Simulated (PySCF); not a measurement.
# C4H7Al (SMILES CC#[C][AlH][CH3]): r2SCAN/def2-SVP (max memory mb 1860)

Aim: the vertical ionisation energy of C4H7Al at r2SCAN/def2-SVP (max memory mb 1860), from 2 runs. Input form: a Python script.

Program for the calculation: PySCF 2.14.0.

**1. The structure to begin with**

The species is C4H7Al (12 atoms), meant as a singlet with charge 0. As SMILES, `CC#[C][AlH][CH3]`. The shape comes from GFN2-xTB, which is rough for such elements, and wasn't checked as a minimum.

Bond lengths: C1–C2 1.448 Å, C2–C3 1.217 Å, C3–Al4 1.939 Å, Al4–C5 1.991 Å, C1–H6 1.091 Å, C1–H7 1.090 Å, C1–H8 1.090 Å, Al4–H9 1.550 Å, C5–H10 1.097 Å, C5–H11 1.097 Å, C5–H12 1.098 Å. Some angles: C1–C2–C3 179.6°, C2–C3–Al4 178.4°, C3–Al4–C5 127.3°, C2–C1–H6 110.1°, C2–C1–H7 110.0°, C2–C1–H8 110.1°, C3–Al4–H9 115.1°, C5–Al4–H9 117.6°, Al4–C5–H10 112.9°, Al4–C5–H11 112.5°.

**2. The energy at r2SCAN/def2-SVP (max memory mb 1860)**

run.py reads:

```python
from pyscf import gto, dft

mol = gto.M(
    atom='''
C   -0.162730  -3.099470   0.290160
C   -0.216060  -1.652690   0.328910
C   -0.253590  -0.436940   0.358830
Al  -0.338680   1.497720   0.454640
C    0.513060   2.805590  -0.780960
H    0.020740  -3.440610  -0.729270
H    0.640480  -3.460740   0.932960
H   -1.107670  -3.518180   0.637760
H   -1.169800   2.062230   1.634310
H    1.608280   2.742920  -0.779730
H    0.206740   2.658110  -1.824230
H    0.259230   3.842060  -0.523380
''',
    spin=0,
    basis='def2-svp',
    verbose=4,
    max_memory=1860,
)

mf = dft.RKS(mol, xc='r2scan')
mf.grids.level = 0
mf.conv_tol = 1e-10
mf.kernel()
if not mf.converged:
    mf = mf.newton().run(mf.mo_coeff, mf.mo_occ)

e_final = mf.e_tot
print('Final energy', e_final)
```

Run with:

```sh
$ OMP_NUM_THREADS=1 python run.py
```

Output:

```text
PySCF version 2.14.0

[INPUT] num. atoms = 12
[INPUT] num. electrons = 44
[INPUT] charge = 0
[INPUT] spin (= nelec alpha-beta = 2S) = 0
[INPUT] symmetry False subgroup None
[INPUT] Mole.unit = angstrom
[INPUT] Symbol           X                Y                Z      unit          X                Y                Z       unit  Magmom
[INPUT]  1 C     -0.162730000000  -3.099470000000   0.290160000000 AA   -0.307515132250  -5.857149431306   0.548322932304 Bohr   0.0
[INPUT]  2 C     -0.216060000000  -1.652690000000   0.328910000000 AA   -0.408294226474  -3.123131468807   0.621549819631 Bohr   0.0
[INPUT]  3 C     -0.253590000000  -0.436940000000   0.358830000000 AA   -0.479215647928  -0.825696932867   0.678090425278 Bohr   0.0
[INPUT]  4 Al    -0.338680000000   1.497720000000   0.454640000000 AA   -0.640012443868   2.830280611284   0.859145085272 Bohr   0.0
[INPUT]  5 C      0.513060000000   2.805590000000  -0.780960000000 AA    0.969542885469   5.301796717818  -1.475800514240 Bohr   0.0
[INPUT]  6 H      0.020740000000  -3.440610000000  -0.729270000000 AA    0.039192919823  -6.501810601440  -1.378120570862 Bohr   0.0
[INPUT]  7 H      0.640480000000  -3.460740000000   0.932960000000 AA    1.210331788261  -6.539850788327   1.763038885174 Bohr   0.0
[INPUT]  8 H     -1.107670000000  -3.518180000000   0.637760000000 AA   -2.093192936397  -6.648396656922   1.205191733203 Bohr   0.0
[INPUT]  9 H     -1.169800000000   2.062230000000   1.634310000000 AA   -2.210601620516   3.897049905862   3.088398302638 Bohr   0.0
[INPUT] 10 H      1.608280000000   2.742920000000  -0.779730000000 AA    3.039208731615   5.183367581592  -1.473476151107 Bohr   0.0
[INPUT] 11 H      0.206740000000   2.658110000000  -1.824230000000 AA    0.390681978993   5.023099908968  -3.447295088215 Bohr   0.0
[INPUT] 12 H      0.259230000000   3.842060000000  -0.523380000000 AA    0.489873703271   7.260441154146  -0.989044859075 Bohr   0.0

nuclear repulsion = 167.935655896086
number of shells = 53
number of NR pGTOs = 181
number of NR cGTOs = 109
basis = def2-svp
ecp = {}

******** <class 'pyscf.dft.rks.RKS'> ********
method = RKS
initial guess = minao
damping factor = 0
level_shift factor = 0
DIIS = <class 'pyscf.scf.diis.CDIIS'>
diis_start_cycle = 1
diis_space = 8
diis_damp = 0
SCF conv_tol = 1e-10
SCF conv_tol_grad = None
SCF max_cycles = 50
direct_scf = True
direct_scf_tol = 1e-13
XC library pyscf.dft.libxc version 7.0.0
    S. Lehtola, C. Steigemann, M. J.T. Oliveira, and M. A.L. Marques.,  SoftwareX 7, 1–5 (2018)
XC functionals = r2scan
    J. W. Furness, A. D. Kaplan, J. Ning, J. P. Perdew, and J. Sun.,  J. Phys. Chem. Lett. 11, 8208-8215 (2020)
    J. W. Furness, A. D. Kaplan, J. Ning, J. P. Perdew, and J. Sun.,  J. Phys. Chem. Lett. 11, 9248-9248 (2020)
    J. W. Furness, A. D. Kaplan, J. Ning, J. P. Perdew, and J. Sun.,  J. Phys. Chem. Lett. 11, 8208-8215 (2020)
    J. W. Furness, A. D. Kaplan, J. Ning, J. P. Perdew, and J. Sun.,  J. Phys. Chem. Lett. 11, 9248-9248 (2020)
radial grids:
    Treutler-Ahlrichs [JCP 102, 346 (1995); DOI:10.1063/1.469408] (M4) radial grids

becke partition: Becke, JCP 88, 2547 (1988); DOI:10.1063/1.454033
pruning grids: <function nwchem_prune>
grids dens level: 0
symmetrized grids: False
atomic radii adjust function: <function treutler_atomic_radii_adjust>
small_rho_cutoff = 0
Set gradient conv threshold to 1e-05
Initial guess from minao.
tot grids = 10312
init E= -398.590424196697
  HOMO = -0.329130749369015  LUMO = -0.113638411616994  gap/eV = 5.86385
cycle= 1 E= -398.492160029847  delta_E= 0.0983  |g|= 0.586  |ddm|=  3.7
  HOMO = -0.15142820231393  LUMO = -0.0375599836481482  gap/eV = 3.09851
cycle= 2 E= -398.416668893908  delta_E= 0.0755  |g|= 0.759  |ddm|=  1.4
  HOMO = -0.229270338528602  LUMO = -0.0630622010623698  gap/eV = 4.52275
cycle= 3 E= -398.579901356901  delta_E= -0.163  |g|= 0.212  |ddm|= 0.903
  HOMO = -0.233254781250706  LUMO = -0.0617468201673064  gap/eV = 4.66697
cycle= 4 E= -398.591924179903  delta_E= -0.012  |g|= 0.0601  |ddm|= 0.224
  HOMO = -0.232217815993445  LUMO = -0.062163400529974  gap/eV = 4.62742
cycle= 5 E= -398.592944610516  delta_E= -0.00102  |g|= 0.0139  |ddm|= 0.0741
  HOMO = -0.231871273664623  LUMO = -0.0622485113972413  gap/eV = 4.61567
cycle= 6 E= -398.5929978766  delta_E= -5.33e-05  |g|= 0.00332  |ddm|= 0.0159
  HOMO = -0.232106135411999  LUMO = -0.0622958383270329  gap/eV = 4.62077
cycle= 7 E= -398.593001561148  delta_E= -3.68e-06  |g|= 0.000681  |ddm|= 0.00515
  HOMO = -0.23203647877691  LUMO = -0.0622573756281128  gap/eV = 4.61992
cycle= 8 E= -398.593001674386  delta_E= -1.13e-07  |g|= 0.000305  |ddm|= 0.00105
  HOMO = -0.232073282732657  LUMO = -0.0622683512486333  gap/eV = 4.62063
cycle= 9 E= -398.593001700989  delta_E= -2.66e-08  |g|= 6.57e-05  |ddm|= 0.000417
  HOMO = -0.232074294037761  LUMO = -0.062272898394343  gap/eV = 4.62053
cycle= 10 E= -398.59300170233  delta_E= -1.34e-09  |g|= 5.87e-06  |ddm|= 8.6e-05
  HOMO = -0.232073925047081  LUMO = -0.0622725977135761  gap/eV = 4.62053
cycle= 11 E= -398.593001702337  delta_E= -6.82e-12  |g|= 1.76e-06  |ddm|= 1.19e-05
  HOMO = -0.232073972689931  LUMO = -0.0622725602328447  gap/eV = 4.62053
Extra cycle  E= -398.593001702338  delta_E= -1.71e-12  |g|= 2.22e-06  |ddm|= 4.86e-06
converged SCF energy = -398.593001702338
Final energy -398.5930017023385
```

Wall time 3.9 s (1 thread of Arm Neoverse V1, shared host); peak memory 0.29 GiB.

**3. The doublet cation at the same level**

run.py, as its differences from that of step 2:

```diff
@@ -2,3 +2,3 @@
 
-mol = gto.M(
+system = gto.M(
     atom='''
@@ -17,9 +17,10 @@
 ''',
-    spin=0,
+    max_memory=1860,
     basis='def2-svp',
+    spin=1,
     verbose=4,
-    max_memory=1860,
+    charge=1,
 )
 
-mf = dft.RKS(mol, xc='r2scan')
+mf = dft.UKS(system, xc='r2scan')
 mf.grids.level = 0
@@ -30,3 +31,3 @@
 
-e_final = mf.e_tot
-print('Final energy', e_final)
+energy = mf.e_tot
+print(f'total energy: {energy:.8f} hartree')
```

Run with:

```sh
$ OMP_NUM_THREADS=1 python run.py
```

Output:

```text
PySCF version 2.14.0

[INPUT] num. atoms = 12
[INPUT] num. electrons = 43
[INPUT] charge = 1
[INPUT] spin (= nelec alpha-beta = 2S) = 1
[INPUT] symmetry False subgroup None
[INPUT] Mole.unit = angstrom
[INPUT] Symbol           X                Y                Z      unit          X                Y                Z       unit  Magmom
[INPUT]  1 C     -0.162730000000  -3.099470000000   0.290160000000 AA   -0.307515132250  -5.857149431306   0.548322932304 Bohr   0.0
[INPUT]  2 C     -0.216060000000  -1.652690000000   0.328910000000 AA   -0.408294226474  -3.123131468807   0.621549819631 Bohr   0.0
[INPUT]  3 C     -0.253590000000  -0.436940000000   0.358830000000 AA   -0.479215647928  -0.825696932867   0.678090425278 Bohr   0.0
[INPUT]  4 Al    -0.338680000000   1.497720000000   0.454640000000 AA   -0.640012443868   2.830280611284   0.859145085272 Bohr   0.0
[INPUT]  5 C      0.513060000000   2.805590000000  -0.780960000000 AA    0.969542885469   5.301796717818  -1.475800514240 Bohr   0.0
[INPUT]  6 H      0.020740000000  -3.440610000000  -0.729270000000 AA    0.039192919823  -6.501810601440  -1.378120570862 Bohr   0.0
[INPUT]  7 H      0.640480000000  -3.460740000000   0.932960000000 AA    1.210331788261  -6.539850788327   1.763038885174 Bohr   0.0
[INPUT]  8 H     -1.107670000000  -3.518180000000   0.637760000000 AA   -2.093192936397  -6.648396656922   1.205191733203 Bohr   0.0
[INPUT]  9 H     -1.169800000000   2.062230000000   1.634310000000 AA   -2.210601620516   3.897049905862   3.088398302638 Bohr   0.0
[INPUT] 10 H      1.608280000000   2.742920000000  -0.779730000000 AA    3.039208731615   5.183367581592  -1.473476151107 Bohr   0.0
[INPUT] 11 H      0.206740000000   2.658110000000  -1.824230000000 AA    0.390681978993   5.023099908968  -3.447295088215 Bohr   0.0
[INPUT] 12 H      0.259230000000   3.842060000000  -0.523380000000 AA    0.489873703271   7.260441154146  -0.989044859075 Bohr   0.0

nuclear repulsion = 167.935655896086
number of shells = 53
number of NR pGTOs = 181
number of NR cGTOs = 109
basis = def2-svp
ecp = {}

******** <class 'pyscf.dft.uks.UKS'> ********
method = UKS
initial guess = minao
damping factor = 0
level_shift factor = 0
DIIS = <class 'pyscf.scf.diis.CDIIS'>
diis_start_cycle = 1
diis_space = 8
diis_damp = 0
SCF conv_tol = 1e-10
SCF conv_tol_grad = None
SCF max_cycles = 50
direct_scf = True
direct_scf_tol = 1e-13
number electrons alpha = 22  beta = 21
XC library pyscf.dft.libxc version 7.0.0
    S. Lehtola, C. Steigemann, M. J.T. Oliveira, and M. A.L. Marques.,  SoftwareX 7, 1–5 (2018)
XC functionals = r2scan
    J. W. Furness, A. D. Kaplan, J. Ning, J. P. Perdew, and J. Sun.,  J. Phys. Chem. Lett. 11, 8208-8215 (2020)
    J. W. Furness, A. D. Kaplan, J. Ning, J. P. Perdew, and J. Sun.,  J. Phys. Chem. Lett. 11, 9248-9248 (2020)
    J. W. Furness, A. D. Kaplan, J. Ning, J. P. Perdew, and J. Sun.,  J. Phys. Chem. Lett. 11, 8208-8215 (2020)
    J. W. Furness, A. D. Kaplan, J. Ning, J. P. Perdew, and J. Sun.,  J. Phys. Chem. Lett. 11, 9248-9248 (2020)
radial grids:
    Treutler-Ahlrichs [JCP 102, 346 (1995); DOI:10.1063/1.469408] (M4) radial grids

becke partition: Becke, JCP 88, 2547 (1988); DOI:10.1063/1.454033
pruning grids: <function nwchem_prune>
grids dens level: 0
symmetrized grids: False
atomic radii adjust function: <function treutler_atomic_radii_adjust>
small_rho_cutoff = 0
Set gradient conv threshold to 1e-05
tot grids = 10312
init E= -398.590424196697
[... the frontier-level lines of each cycle are left out ...]


cycle= 1 E= -398.203394208833  delta_E= 0.387  |g|= 0.311  |ddm|= 2.61
cycle= 2 E= -398.143511140668  delta_E= 0.0599  |g|= 0.408  |ddm|= 0.883
cycle= 3 E= -398.220389744156  delta_E= -0.0769  |g|= 0.197  |ddm|= 0.676
cycle= 4 E= -398.25194534501  delta_E= -0.0316  |g|= 0.108  |ddm|= 0.435
cycle= 5 E= -398.262350335307  delta_E= -0.0104  |g|= 0.0345  |ddm|= 0.16
cycle= 6 E= -398.262714690865  delta_E= -0.000364  |g|= 0.0203  |ddm|= 0.0429
cycle= 7 E= -398.263056527306  delta_E= -0.000342  |g|= 0.00768  |ddm|= 0.0234
cycle= 8 E= -398.263109836851  delta_E= -5.33e-05  |g|= 0.00219  |ddm|= 0.0143
cycle= 9 E= -398.263113742339  delta_E= -3.91e-06  |g|= 0.00105  |ddm|= 0.00278
cycle= 10 E= -398.263114643147  delta_E= -9.01e-07  |g|= 0.000507  |ddm|= 0.00153
cycle= 11 E= -398.263114943251  delta_E= -3e-07  |g|= 0.0002  |ddm|= 0.00103
cycle= 12 E= -398.263114992106  delta_E= -4.89e-08  |g|= 4.67e-05  |ddm|= 0.000441
cycle= 13 E= -398.263114996525  delta_E= -4.42e-09  |g|= 3.37e-05  |ddm|= 0.000156
cycle= 14 E= -398.263114998635  delta_E= -2.11e-09  |g|= 1.86e-05  |ddm|= 0.000127
cycle= 15 E= -398.263114998514  delta_E= 1.21e-10  |g|= 2.33e-05  |ddm|= 3.47e-05
cycle= 16 E= -398.263114998946  delta_E= -4.32e-10  |g|= 3.35e-06  |ddm|= 3.28e-05
cycle= 17 E= -398.263114998952  delta_E= -6.03e-12  |g|= 2.35e-06  |ddm|= 9.38e-06
Extra cycle  E= -398.263114998762  delta_E= 1.89e-10  |g|= 1.39e-05  |ddm|= 2.32e-05
converged SCF energy = -398.263114998762  <S^2> = 0.75653329  2S+1 = 2.0065227
total energy: -398.26311500 hartree
```

Run time: 7.8 s. Hardware: 1 thread of Arm Neoverse V1, shared host; peak memory 0.3 GiB.

**4. What came out**

At r2SCAN/def2-SVP (max memory mb 1860):

| quantity | value |
| --- | --- |
| singlet C4H7Al: total energy | -398.59300 Eh |
| singlet C4H7Al: dipole moment | 1.67 D |
| singlet C4H7Al: HOMO energy | -6.32 eV |
| singlet C4H7Al: LUMO energy | -1.69 eV |
| singlet C4H7Al: HOMO–LUMO gap | 4.62 eV |
| doublet cation: total energy | -398.26311 Eh |
| doublet cation: HOMO energy (highest over α and β) | -12.33 eV |
| doublet cation: LUMO energy (lowest over α and β) | -11.57 eV |
| doublet cation: ⟨S²⟩ | 0.757 |
| vertical ionisation energy (to the doublet cation) | 8.977 eV |

**Reading.** Removing an electron at fixed nuclei costs 8.98 eV (866 kJ/mol). −ε(HOMO) before ionisation, 6.32 eV, is 2.66 eV below this ionisation energy. Mulliken charges (singlet C4H7Al) run from -0.50 on C3 to +0.73 on Al4. Mulliken charges (doublet cation) run from -0.44 on C5 to +0.87 on Al4; they depend strongly on the basis.
